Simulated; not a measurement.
**Molecular dynamics of Li5Si3F18, charge -1**

Input file:

```yaml
crystal:
  lattice:
    - [8.12898, 0.0, 0.0]
    - [-4.06449, 7.039903, 0.0]
    - [0.0, 0.0, 4.472984]
  atoms:
    - { symbol: Li, position: [0.7026408, 0.7026408, 0.5] }
    - { symbol: Li, position: [0.0, 0.2973592, 0.5] }
    - { symbol: Li, position: [0.632417, 0.0, 0.0] }
    - { symbol: Li, position: [0.367583, 0.367583, 0.0] }
    - { symbol: Li, position: [0.0, 0.632417, 0.0] }
    - { symbol: Si, position: [0.0, 0.0, 0.0] }
    - { symbol: Si, position: [0.6666667, 0.3333333, 0.5118585] }
    - { symbol: Si, position: [0.3333333, 0.6666667, 0.4881415] }
    - { symbol: F, position: [0.9052631, 0.80187, 0.78502] }
    - { symbol: F, position: [0.8966069, 0.0947369, 0.78502] }
    - { symbol: F, position: [0.19813, 0.1033931, 0.78502] }
    - { symbol: F, position: [0.0947369, 0.8966069, 0.21498] }
    - { symbol: F, position: [0.80187, 0.9052631, 0.21498] }
    - { symbol: F, position: [0.1033931, 0.19813, 0.21498] }
    - { symbol: F, position: [0.5820959, 0.4462435, 0.7282062] }
    - { symbol: F, position: [0.8641476, 0.4179041, 0.7282062] }
    - { symbol: F, position: [0.5537565, 0.1358524, 0.7282062] }
    - { symbol: F, position: [0.4179041, 0.8641476, 0.2717938] }
    - { symbol: F, position: [0.4462435, 0.5820959, 0.2717938] }
    - { symbol: F, position: [0.1358524, 0.5537565, 0.2717938] }
    - { symbol: F, position: [0.2249205, 0.756489, 0.7040968] }
    - { symbol: F, position: [0.5315685, 0.7750795, 0.7040968] }
    - { symbol: F, position: [0.243511, 0.4684315, 0.7040968] }
    - { symbol: F, position: [0.7750795, 0.5315685, 0.2959032] }
    - { symbol: F, position: [0.756489, 0.2249205, 0.2959032] }
    - { symbol: F, position: [0.4684315, 0.243511, 0.2959032] }
total_charge: -1
basis:
  ecutwfc: 420.0
kpoints:
  mp_grid: { grid: [1, 1, 2] }
hamiltonian:
  xc: pbe
scf:
  occupations: { method: fermi_dirac, width: 0.05 }
  lower_state_search: "off"
md:
  timestep: 1
  n_steps: 230
  ensemble: nvt_langevin
  temperature: 500.0
  initial_velocities: maxwell_boltzmann
  seed: 16752
  friction: 0.01
```

Launched with:

```bash
$ dft run input.yaml --threads 1 --pin off --max-ram 3072MiB --backend cpu --events-out ev --progress --plain --runs-dir out
```

It starts from an unrelaxed structure (largest force component 2.69 eV/Å).

Output, in part (step lines):

```
md step     0: t =     0.00 fs  T =   480.8 K  F+E_penalty+E_count = -17506.86243727 eV  E_kin = 1.615750 eV  (9 SCF iters)
md step     1: t =     1.00 fs  T =   491.1 K  F+E_penalty+E_count = -17506.86234032 eV  E_kin = 1.650487 eV  (7 SCF iters)
md step     2: t =     2.00 fs  T =   480.0 K  F+E_penalty+E_count = -17506.85172980 eV  E_kin = 1.613262 eV  (7 SCF iters)
md step     3: t =     3.00 fs  T =   484.4 K  F+E_penalty+E_count = -17506.82957888 eV  E_kin = 1.628060 eV  (7 SCF iters)
md step     4: t =     4.00 fs  T =   491.7 K  F+E_penalty+E_count = -17506.79809769 eV  E_kin = 1.652465 eV  (7 SCF iters)
md step     5: t =     5.00 fs  T =   470.2 K  F+E_penalty+E_count = -17506.76100794 eV  E_kin = 1.580295 eV  (5 SCF iters)
md step     6: t =     6.00 fs  T =   457.2 K  F+E_penalty+E_count = -17506.71931063 eV  E_kin = 1.536689 eV  (5 SCF iters)
md step     7: t =     7.00 fs  T =   419.4 K  F+E_penalty+E_count = -17506.67057786 eV  E_kin = 1.409368 eV  (5 SCF iters)
[... lines left out ...]
md step   230: t =   230.00 fs  T =   439.1 K  F+E_penalty+E_count = -17505.70825830 eV  E_kin = 1.475864 eV  (7 SCF iters)
```

The steps, from the saved trajectory:

```tsv
time (fs)	T (K)	potential energy less start (eV)
0.0	481	0.000
7.0	419	0.192
14.0	284	0.576
21.0	208	0.741
28.0	276	0.624
35.0	302	0.483
42.0	330	0.493
49.0	300	0.559
56.0	346	0.635
63.0	307	0.821
70.0	255	0.991
77.0	309	1.013
84.0	323	1.102
91.0	374	1.046
98.0	438	0.922
105.0	504	0.907
112.0	512	0.927
119.0	521	1.076
126.0	431	1.349
133.0	429	1.347
140.0	395	1.112
147.0	521	0.836
154.0	551	0.736
161.0	467	0.911
168.0	474	1.166
175.0	472	1.260
182.0	465	1.155
189.0	536	1.089
196.0	449	1.514
203.0	564	1.297
210.0	654	0.887
217.0	460	1.104
224.0	417	1.297
```

All steps were run. A run of 0.23 ps of so small a system gives no equilibrium averages. Limits of this set-up: coarse k mesh, charged cell in a uniform background, uncorrected.

Mean squared displacements from the first frame to the last, about the centre of mass: Li 0.05 Å², Si 0.02 Å², F 0.03 Å².

Last frame:

```xyz
26
Lattice="8.1290 0.0000 0.0000 -4.0645 7.0399 0.0000 0.0000 0.0000 4.4730" Properties=species:S:1:pos:R:3
Li 2.888 4.951 2.293
Li -1.104 2.255 1.985
Li 5.144 -0.236 -0.238
Li 1.644 2.357 -0.131
Li -2.487 4.578 -0.029
Si 0.207 -0.079 -0.136
Si 4.086 2.181 2.353
Si 0.001 4.633 2.030
F 4.387 5.432 3.351
F 7.093 0.455 3.390
F 1.294 0.735 3.407
F -2.834 6.391 0.964
F 2.960 6.199 0.760
F 0.154 1.444 0.940
F 3.042 3.054 3.398
F 5.476 2.785 3.072
F 3.980 0.920 3.389
F -0.058 5.970 1.083
F 1.260 3.917 1.240
F -1.076 3.829 1.014
F -1.218 5.203 3.008
F 1.218 5.420 3.120
F 0.109 3.240 3.070
F 4.185 3.773 1.452
F 5.200 1.496 1.186
F 2.734 1.758 1.503
```

Time of the run: 8.1 min on 1 thread of Arm Neoverse V2, on a shared host, peak memory 0.55 GiB.
